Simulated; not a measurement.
**GePH5 (singlet): one geometry, many settings at a displaced geometry (v1)**

Aim: run GePH5 (singlet) at one geometry under a spread of methods and options, and see what each costs and gives.

Method: the settings change from run to run; program: unnamed code, Gaussian basis.

12 further runs of the same task are left out: 6 that didn't finish, 6 set aside as unsound or not needed.

### 1 The system

The geometry is a PBE0/def2-TZVP stationary point (not a proven minimum) with its atoms shifted at random (size 0.040 Å). No spin-orbit coupling is included. The filled d shell of Ge may be among the frozen orbitals whatever the setting's name suggests; the logs give the count.

7 atoms, charge 0, spin multiplicity 1.

Atoms are counted from 1 here; the program's logs count them from 0.

Bond lengths: Ge1–P2 2.334 Å, Ge1–H3 1.508 Å, Ge1–H4 1.487 Å, Ge1–H5 1.607 Å, P2–H6 1.447 Å, P2–H7 1.461 Å. Angles: P2–Ge1–H3 105.9°, P2–Ge1–H4 108.3°, P2–Ge1–H5 109.4°, H3–Ge1–H4 109.2°, H3–Ge1–H5 113.8°, H4–Ge1–H5 109.9°, Ge1–P2–H6 95.0°, Ge1–P2–H7 94.2°, H6–P2–H7 94.0°.

### 2 CCSD(T) on UHF/STO-3G

Contents of in.yaml:

```yaml
crystal:
  periodic: [false, false, false]
  atoms:
    - {symbol: Ge, position_ang: [-0.017962, 0.004133, 0.697573]}
    - {symbol: P, position_ang: [0.103792, -0.012010, -1.632778]}
    - {symbol: H, position_ang: [0.756714, -1.203954, 1.161131]}
    - {symbol: H, position_ang: [0.653936, 1.235742, 1.190933]}
    - {symbol: H, position_ang: [-1.559555, 0.000665, 1.152562]}
    - {symbol: H, position_ang: [-0.895954, -1.043683, -1.804876]}
    - {symbol: H, position_ang: [-0.850200, 1.082447, -1.797366]}
basis:
  gaussian: {orbitals: STO-3G, fitting: {mean_field: def2-universal-jkfit}}
magnetization: {spin_polarized: true, initial_magnetization: 0}
correlation: {method: ccsd_t, electrons: valence}
output: {forces: true}
```

Started as:

```console
dft run in.yaml --threads 1 --pin off --events-out ev --progress --plain --max-ram 2393MiB
```

Log (excerpt; [...] marks lines left out):

```text
Functional definition: HF
  name "HF"
  cite "Fock, Z. Phys. 61, 126 (1930) doi:10.1007/BF01340294"
  parent pbe
[...]
484 factors; integrals over basis functions are off by at most 1.6e-2 eV
[...]
mean field -65078.22546121 eV, -2391.5806740940 hartree, gradient 5.9e-7 eV, S^2 0.000000; 0 other end points of the search recorded, 0 dependent functions left out
14 core orbitals not correlated: weight in the atoms' cores, before any rotation towards them, 1.000 or more for the frozen orbitals, at most 0.000 for the correlated occupied ones
reference -65078.22546121 eV, -2391.5806740940 hartree; 12, 12 occupied and 6, 6 virtual orbitals, 484 factors
second order -2.12365877 eV of doubles, -0.00000000 eV of singles
cycle   1  -2.75680534 eV  change   -6.3e-1 eV  update   6.9e-2
[...]
cycle  10  -3.11483664 eV  change    6.6e-7 eV  update   1.4e-6
perturbative correction -0.02211388 eV, -0.0008126703 hartree
[...]
Total energy: -65081.36241174 eV, -2391.6959548996 hartree
Atom 0 at    -0.017962     0.004133     0.697573 Å, force    -1.204731    -0.184062     0.235592 eV/Å
Atom 1 at     0.103792    -0.012010    -1.632778 Å, force    -0.988251     0.354851     0.060456 eV/Å
Atom 2 at     0.756714    -1.203954     1.161131 Å, force    -0.759604     0.839075    -0.085007 eV/Å
Atom 3 at     0.653936     1.235742     1.190933 Å, force    -0.411563    -0.629172    -0.143068 eV/Å
Atom 4 at    -1.559555     0.000665     1.152562 Å, force     2.319010    -0.105649    -0.421951 eV/Å
Atom 5 at    -0.895954    -1.043683    -1.804876 Å, force     0.430801     0.710374     0.199537 eV/Å
Atom 6 at    -0.850200     1.082447    -1.797366 Å, force     0.614339    -0.985417     0.154441 eV/Å
Dipole moment:    -0.100461    -0.006401     0.049329 e Å
```

It took 2.9 s on 1 thread of Intel Xeon at 2.50GHz, shared host.

From the report: ⟨S²⟩ of the determinant 0.000 (pure singlet: 0.00); correlation -3.1370 eV; T1 0.004; largest double amplitude 0.07.

### 3 HF/STO-3G

in.yaml, as its differences from that of step 2:

```diff
@@ -11,5 +11,5 @@
 basis:
-  gaussian: {orbitals: STO-3G, fitting: {mean_field: def2-universal-jkfit}}
-magnetization: {spin_polarized: true, initial_magnetization: 0}
-correlation: {method: ccsd_t, electrons: valence}
-output: {forces: true}
+  gaussian: {orbitals: STO-3G}
+magnetization: {spin_polarized: false}
+hamiltonian: {xc: hf}
+output: {forces: true, orbitals: {seedname: orbitals}}
```

Same command.

Log (excerpt; [...] marks lines left out):

```text
Functional definition: HF
  name "HF"
  cite "Fock, Z. Phys. 61, 126 (1930) doi:10.1007/BF01340294"
  parent pbe
[...]
343 factors; integrals over basis functions are off by at most 2.3e-5 eV
[...]
mean field -65078.20533239 eV, -2391.5799343736 hartree, gradient 2.1e-5 eV, S^2 0.000000; 0 other end points of the search recorded, 0 dependent functions left out
[...]
reference -65078.20533239 eV, -2391.5799343736 hartree; 26, 26 occupied and 6, 6 virtual orbitals, 343 factors
Total energy: -65078.20533239 eV, -2391.5799343736 hartree
Atom 0 at    -0.017962     0.004133     0.697573 Å, force    -1.218620    -0.200968     0.209823 eV/Å
Atom 1 at     0.103792    -0.012010    -1.632778 Å, force    -2.782754     0.439645     0.501670 eV/Å
Atom 2 at     0.756714    -1.203954     1.161131 Å, force    -1.071772     1.276686    -0.210197 eV/Å
Atom 3 at     0.653936     1.235742     1.190933 Å, force    -0.652880    -1.053843    -0.291088 eV/Å
Atom 4 at    -1.559555     0.000665     1.152562 Å, force     3.035215    -0.120014    -0.645142 eV/Å
Atom 5 at    -0.895954    -1.043683    -1.804876 Å, force     1.264580     1.436513     0.246718 eV/Å
Atom 6 at    -0.850200     1.082447    -1.797366 Å, force     1.426230    -1.778019     0.188215 eV/Å
Dipole moment:    -0.100104    -0.007475     0.072457 e Å
```

It took 1 s on 1 thread of Intel Xeon at 2.50GHz, shared host.

### 4 CCSD(T)/cc-pVDZ

in.yaml, as its differences from that of step 3:

```diff
@@ -11,5 +11,5 @@
 basis:
-  gaussian: {orbitals: STO-3G}
+  gaussian: {orbitals: cc-pVDZ}
 magnetization: {spin_polarized: false}
-hamiltonian: {xc: hf}
-output: {forces: true, orbitals: {seedname: orbitals}}
+hamiltonian: {xc: {name: PBE}}
+correlation: {method: ccsd_t, electrons: outside_noble_gas}
```

Launched as before.

Log (excerpt; [...] marks lines left out):

```text
Functional definition: PBE
  name "PBE"
  cite "Perdew, Burke & Ernzerhof, Phys. Rev. Lett. 77, 3865 (1996) doi:10.1103/PhysRevLett.77.3865"
  parent pbe
[...]
734 factors; integrals over basis functions are off by at most 1.3e-3 eV
[...]
mean field -65874.01378139 eV, -2420.8253554559 hartree, gradient 9.3e-6 eV, S^2 0.000000; 0 other end points of the search recorded, 0 dependent functions left out
19 core orbitals not correlated: weight in the atoms' cores, before any rotation towards them, 0.999 or more for the frozen orbitals, at most 0.000 for the correlated occupied ones
reference -65822.71020807 eV, -2418.9399839110 hartree; 7, 7 occupied and 44, 44 virtual orbitals, 734 factors
second order -6.56852286 eV of doubles, -0.38102537 eV of singles
cycle   1  -7.68617828 eV  change   -7.4e-1 eV  update   6.5e-2
[...]
cycle   8  -7.98902309 eV  change   -7.6e-6 eV  update   1.0e-5
perturbative correction -0.21669349 eV, -0.0079633388 hartree
Total energy: -65830.91592465 eV, -2419.2415384334 hartree
```

Run time: 6.5 s. Hardware: 1 thread of Intel Xeon at 2.50GHz, shared host.

From the report: correlation -8.2057 eV; T1 0.021; largest double amplitude 0.04. The orbitals are Kohn-Sham ones, so correlation energy and T1 don't compare with those on Hartree-Fock orbitals.

### 5 CCSD on RHF/cc-pVDZ

in.yaml, as its differences from that of step 4:

```diff
@@ -13,3 +13,3 @@
 magnetization: {spin_polarized: false}
-hamiltonian: {xc: {name: PBE}}
-correlation: {method: ccsd_t, electrons: outside_noble_gas}
+correlation: {method: ccsd, electrons: outside_noble_gas}
+accuracy: high
```

The command is unchanged.

Log (excerpt; [...] marks lines left out):

```text
Functional definition: HF
  name "HF"
  cite "Fock, Z. Phys. 61, 126 (1930) doi:10.1007/BF01340294"
  parent pbe
[...]
1610 factors; integrals over basis functions are off by at most 4.4e-9 eV
[...]
mean field -65823.56338034 eV, -2418.9713374136 hartree, gradient 7.7e-8 eV, S^2 0.000000; 0 other end points of the search recorded, 0 dependent functions left out
19 core orbitals not correlated: weight in the atoms' cores, before any rotation towards them, 0.999 or more for the frozen orbitals, at most 0.000 for the correlated occupied ones
reference -65823.56338034 eV, -2418.9713374136 hartree; 7, 7 occupied and 44, 44 virtual orbitals, 1610 factors
second order -6.23398329 eV of doubles, -0.00000000 eV of singles
cycle   1  -7.16204663 eV  change   -9.3e-1 eV  update   7.3e-2
[...]
cycle  20  -7.50822645 eV  change   1.0e-10 eV  update  6.7e-10
Total energy: -65831.07160679 eV, -2419.2472596465 hartree
```

Run time: 11 s. Hardware: 1 thread of Intel Xeon at 2.50GHz, shared host; peak memory 0.25 GiB.

From the report: correlation -7.5082 eV; T1 0.011; largest double amplitude 0.04.

### 6 NEVPT2(2,8)/6-31G

in.yaml, as its differences from that of step 5:

```diff
@@ -11,5 +11,4 @@
 basis:
-  gaussian: {orbitals: cc-pVDZ}
-magnetization: {spin_polarized: false}
-correlation: {method: ccsd, electrons: outside_noble_gas}
-accuracy: high
+  gaussian: {orbitals: 6-31G}
+correlation: {method: sc_nevpt2, electrons: outside_noble_gas, active_space: {window: {electrons: 2, orbitals: 8}, states: [{multiplicity: 1, weights: [0.5, 1]}, {multiplicity: 3, weights: [1]}]}}
+scf: {lower_state_search: full}
```

The command is unchanged.

Log (excerpt; [...] marks lines left out):

```text
Functional definition: HF
  name "HF"
  cite "Fock, Z. Phys. 61, 126 (1930) doi:10.1007/BF01340294"
  parent pbe
[...]
1022 factors; integrals over basis functions are off by at most 6.8e-8 eV
[...]
mean field -65812.93837968 eV, -2418.5808758413 hartree, gradient 3.8e-6 eV, S^2 0.000000; 0 other end points of the search recorded, 0 dependent functions left out
reference -65812.93837968 eV, -2418.5808758413 hartree; 26, 26 occupied and 26, 26 virtual orbitals, 1022 factors
state -65812.97335452 eV, -2418.5821611430 hartree
state -65806.00347772 eV, -2418.3260228951 hartree
state -65812.97335452 eV, -2418.5821611430 hartree; corrected -65816.05254405 eV, -2418.6953192711 hartree
state -65806.00347772 eV, -2418.3260228951 hartree; corrected -65809.18315319 eV, -2418.4428738133 hartree
state -65807.25268918 eV, -2418.3719305695 hartree
state -65807.25268918 eV, -2418.3719305695 hartree; corrected -65810.24139655 eV, -2418.4817635393 hartree
Total energy: -65810.98032871 eV, -2418.5089187953 hartree
```

Wall time 24 s (1 thread of Intel Xeon at 2.50GHz, shared host).

From the report: 64 determinants; active occupations (of the averaged states) 1.19, 0.66, 0.15, 0.00, 0.00, 0.00, 0.00, 0.00.

### 7 All runs side by side

Where basis and cores are those of an earlier RCCSDT(Q)/cc-pVDZ run (-65831.3070 eV), and the state is the same kind, the miss against it is given.

```csv
level,correlated,functions,energy (eV),from RCCSDT(Q) (meV),time
CCSD(T) on UHF/STO-3G,valence,32,-65081.3624,,2.9 s
HF/STO-3G,,32,-65078.2053,,1 s
CCSD(T)/cc-pVDZ (on PBE orbitals),outside noble gas,70,-65830.9159,391.1,6.5 s
CCSD on RHF/cc-pVDZ,outside noble gas,70,-65831.0716,235.4,11 s
"NEVPT2(2,8)/6-31G (mean of several states)",outside noble gas,52,-65810.9803,,24 s
```

### 8 What came out

| quantity | value |
| --- | --- |
| runs | 5 |
| quickest | HF/STO-3G, 1 s |
| slowest | NEVPT2(2,8)/6-31G (mean of several states), 24 s |

**Reading.** Total energies in different bases, with other cores or another treatment of relativity can't be set against each other. NEVPT2(2,8)/6-31G (mean of several states) took 24 times as long as HF/STO-3G; the jobs differ in more than the method. Among the correlated runs with a miss given, it spans +235 to +391 meV. Cores frozen from Kohn-Sham orbitals shift the total energy.
